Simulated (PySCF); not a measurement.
**SVWN5/cc-pVDZ run of GaPH3Cl3 (SMILES [PH3+][Ga-]([Cl])([Cl])[Cl])**

Aim: the energy change on altering one bond length of GaPH3Cl3 at SVWN5/cc-pVDZ, from 2 runs. 

The calculation is run with PySCF 2.14.0.

2 further runs of the same task are left out: 2 set aside as unsound or not needed.

**1. The structure to begin with**

The species is GaPH3Cl3 (8 atoms), meant as a singlet with charge 0. As SMILES, `[PH3+][Ga-]([Cl])([Cl])[Cl]`. The shape is that of a PBE0-D4/def2-TZVP optimisation.

Bond lengths: P1–Ga2 2.487 Å, Ga2–Cl3 2.153 Å, Ga2–Cl4 2.153 Å, Ga2–Cl5 2.153 Å, P1–H6 1.407 Å, P1–H7 1.407 Å, P1–H8 1.407 Å. Some angles: P1–Ga2–Cl3 100.2°, P1–Ga2–Cl4 100.2°, P1–Ga2–Cl5 100.2°, Cl3–Ga2–Cl4 117.0°, Cl3–Ga2–Cl5 116.9°, Cl4–Ga2–Cl5 116.9°, Ga2–P1–H6 117.3°, Ga2–P1–H7 117.1°, Ga2–P1–H8 117.1°, H6–P1–H7 100.8°.

**2. The energy at SVWN5/cc-pVDZ**

job.py

```python
from pyscf import gto, dft

mol = gto.Mole()
mol.atom = '''
P     -1.022900    -0.126700     0.469800
Ga     1.222800     0.133700    -0.565700
Cl     2.062900    -1.803600    -0.144000
Cl     0.659500     0.530100    -2.605600
Cl     1.978300     1.794200     0.577800
H     -1.882300     0.986400     0.432900
H     -1.065100    -0.446800     1.839000
H     -1.861100    -1.124400    -0.060100
'''
mol.verbose = 4
mol.basis = 'cc-pvdz'
mol.charge = 0
mol.max_memory = 1860
mol.build()

mf = dft.RKS(mol, xc='svwn')
mf.conv_tol = 1e-10
mf.grids.level = 5
mf.kernel()
if not mf.converged:
    mf = mf.newton().run(mf.mo_coeff, mf.mo_occ)

e_final = mf.e_tot
print('E = %.10f Eh' % e_final)
```

Started as:

```bash
$ OMP_NUM_THREADS=1 python job.py
```

What it wrote:

```text
PySCF version 2.14.0

[INPUT] num. atoms = 8
[INPUT] num. electrons = 100
[INPUT] charge = 0
[INPUT] spin (= nelec alpha-beta = 2S) = 0
[INPUT] symmetry False subgroup None
[INPUT] Mole.unit = angstrom
[INPUT] Symbol           X                Y                Z      unit          X                Y                Z       unit  Magmom
[INPUT]  1 P     -1.022900000000  -0.126700000000   0.469800000000 AA   -1.933000852818  -0.239428299982   0.887793333321 Bohr   0.0
[INPUT]  2 Ga     1.222800000000   0.133700000000  -0.565700000000 AA    2.310757105118   0.252656382854  -1.069018068666 Bohr   0.0
[INPUT]  3 Cl     2.062900000000  -1.803600000000  -0.144000000000 AA    3.898316022365  -3.408310038266  -0.272120561937 Bohr   0.0
[INPUT]  4 Cl     0.659500000000   0.530100000000  -2.605600000000 AA    1.246274379151   1.001743818632  -4.923870390167 Bohr   0.0
[INPUT]  5 Cl     1.978300000000   1.794200000000   0.577800000000 AA    3.738445192227   3.390546612695   1.091883754774 Bohr   0.0
[INPUT]  6 H     -1.882300000000   0.986400000000   0.432900000000 AA   -3.557031484269   1.864025849271   0.818062439324 Bohr   0.0
[INPUT]  7 H     -1.065100000000  -0.446800000000   1.839000000000 AA   -2.012747295274  -0.844329632456   3.475206343075 Bohr   0.0
[INPUT]  8 H     -1.861100000000  -1.124400000000  -0.060100000000 AA   -3.516969290428  -2.124808054461  -0.113572540086 Bohr   0.0

nuclear repulsion = 777.473017595367
number of shells = 35
number of NR pGTOs = 262
number of NR cGTOs = 114
basis = cc-pvdz
ecp = {}

******** <class 'pyscf.dft.rks.RKS'> ********
method = RKS
initial guess = minao
damping factor = 0
level_shift factor = 0
DIIS = <class 'pyscf.scf.diis.CDIIS'>
diis_start_cycle = 1
diis_space = 8
diis_damp = 0
SCF conv_tol = 1e-10
SCF conv_tol_grad = None
SCF max_cycles = 50
direct_scf = True
direct_scf_tol = 1e-13
XC library pyscf.dft.libxc version 7.0.0
    S. Lehtola, C. Steigemann, M. J.T. Oliveira, and M. A.L. Marques.,  SoftwareX 7, 1–5 (2018)
XC functionals = svwn
    P. A. M. Dirac.,  Math. Proc. Cambridge Philos. Soc. 26, 376 (1930)
    F. Bloch.,  Z. Phys. 57, 545 (1929)
    S. H. Vosko, L. Wilk, and M. Nusair.,  Can. J. Phys. 58, 1200 (1980)
radial grids:
    Treutler-Ahlrichs [JCP 102, 346 (1995); DOI:10.1063/1.469408] (M4) radial grids

becke partition: Becke, JCP 88, 2547 (1988); DOI:10.1063/1.454033
pruning grids: <function nwchem_prune>
grids dens level: 5
symmetrized grids: False
atomic radii adjust function: <function treutler_atomic_radii_adjust>
small_rho_cutoff = 0
Set gradient conv threshold to 1e-05
Initial guess from minao.
tot grids = 288632
init E= -3639.78316207675
  HOMO = -0.309176019469504  LUMO = -0.0951284809018684  gap/eV = 5.82453
cycle= 1 E= -3639.92140042325  delta_E= -0.138  |g|= 0.54  |ddm|= 2.34
  HOMO = -0.206361713055487  LUMO = -0.081056684559443  gap/eV = 3.40972
cycle= 2 E= -3639.74792861244  delta_E= 0.173  |g|= 0.93  |ddm|= 1.63
  HOMO = -0.256558112285778  LUMO = -0.0601365723778602  gap/eV = 5.34490
cycle= 3 E= -3640.00229347185  delta_E= -0.254  |g|= 0.117  |ddm|= 1.08
  HOMO = -0.265444238400956  LUMO = -0.0737731679374738  gap/eV = 5.21564
cycle= 4 E= -3640.00656690599  delta_E= -0.00427  |g|= 0.0307  |ddm|= 0.147
  HOMO = -0.26276378618372  LUMO = -0.0706514093927368  gap/eV = 5.22764
cycle= 5 E= -3640.00684363384  delta_E= -0.000277  |g|= 0.0068  |ddm|= 0.036
  HOMO = -0.263582762891344  LUMO = -0.071244898078946  gap/eV = 5.23378
cycle= 6 E= -3640.00685673432  delta_E= -1.31e-05  |g|= 0.000921  |ddm|= 0.00918
  HOMO = -0.263512486732437  LUMO = -0.071132237381617  gap/eV = 5.23493
cycle= 7 E= -3640.00685702262  delta_E= -2.88e-07  |g|= 0.000259  |ddm|= 0.00137
  HOMO = -0.263520297969405  LUMO = -0.0711277277430926  gap/eV = 5.23527
cycle= 8 E= -3640.00685704727  delta_E= -2.46e-08  |g|= 3.4e-05  |ddm|= 0.000336
  HOMO = -0.263522245087191  LUMO = -0.0711291855276834  gap/eV = 5.23528
cycle= 9 E= -3640.00685704761  delta_E= -3.38e-10  |g|= 1.22e-05  |ddm|= 4.43e-05
  HOMO = -0.263522818712367  LUMO = -0.0711297004038913  gap/eV = 5.23528
cycle= 10 E= -3640.00685704766  delta_E= -5.46e-11  |g|= 3.3e-06  |ddm|= 1.51e-05
  HOMO = -0.263522584445909  LUMO = -0.0711295791845012  gap/eV = 5.23528
Extra cycle  E= -3640.00685704767  delta_E= -3.64e-12  |g|= 5.52e-06  |ddm|= 1.08e-05
converged SCF energy = -3640.00685704767
E = -3640.0068570477 Eh
```

Wall time 17 s (1 thread of Intel Xeon Platinum 8375C at 2.90GHz (Ice Lake), shared host); peak memory 0.44 GiB.

**3. The distorted shape, same level**

job.py

```python
from pyscf import gto, dft

mol = gto.Mole()
mol.atom = '''
P     -0.765058    -0.460659     0.480871
Ga     1.480642    -0.200259    -0.554629
Cl     2.320742    -2.137559    -0.132929
Cl     0.917342     0.196141    -2.594529
Cl     2.236142     1.460241     0.588871
H     -1.882300     0.986400     0.432900
H     -0.807258    -0.780759     1.850071
H     -1.603258    -1.458359    -0.049029
'''
mol.verbose = 3
mol.max_memory = 1860
mol.basis = 'cc-pvdz'
mol.build()

mf = dft.RKS(mol, xc='svwn')
mf.grids.level = 5
mf.conv_tol = 1e-10
mf.kernel()
if not mf.converged:
    mf = mf.newton().run(mf.mo_coeff, mf.mo_occ)

etot = mf.e_tot
print('Final energy', etot)
```

Started as:

```bash
$ OMP_NUM_THREADS=1 python job.py
```

What it wrote:

```text
converged SCF energy = -3639.9736178224
Final energy -3639.973617822396
```

It took 19 s on 1 thread of Intel Xeon Platinum 8375C at 2.90GHz (Ice Lake), shared host; peak memory 0.44 GiB.

**4. Summary of results**

Level: SVWN5/cc-pVDZ.

| quantity | value |
| --- | --- |
| first shape: total energy | -3640.00686 Eh |
| first shape: dipole moment | 6.12 D |
| first shape: HOMO energy | -7.17 eV |
| first shape: LUMO energy | -1.94 eV |
| first shape: HOMO–LUMO gap | 5.24 eV |
| distorted shape: total energy | -3639.97362 Eh |
| distorted shape: dipole moment | 5.96 D |
| distorted shape: HOMO energy | -7.19 eV |
| distorted shape: LUMO energy | -3.48 eV |
| distorted shape: HOMO–LUMO gap | 3.71 eV |
| energy change with the P1–H6 bond stretched from 1.407 to 1.829 Å | 0.904 eV |

**Reading.** With the P1–H6 bond stretched from 1.407 to 1.829 Å the energy rises by 0.90 eV (87.3 kJ/mol). The first shape isn't relaxed at this level, so the change isn't measured from a minimum. Mulliken charges (distorted shape) run from -0.19 on Cl5 to +0.24 on Ga2.
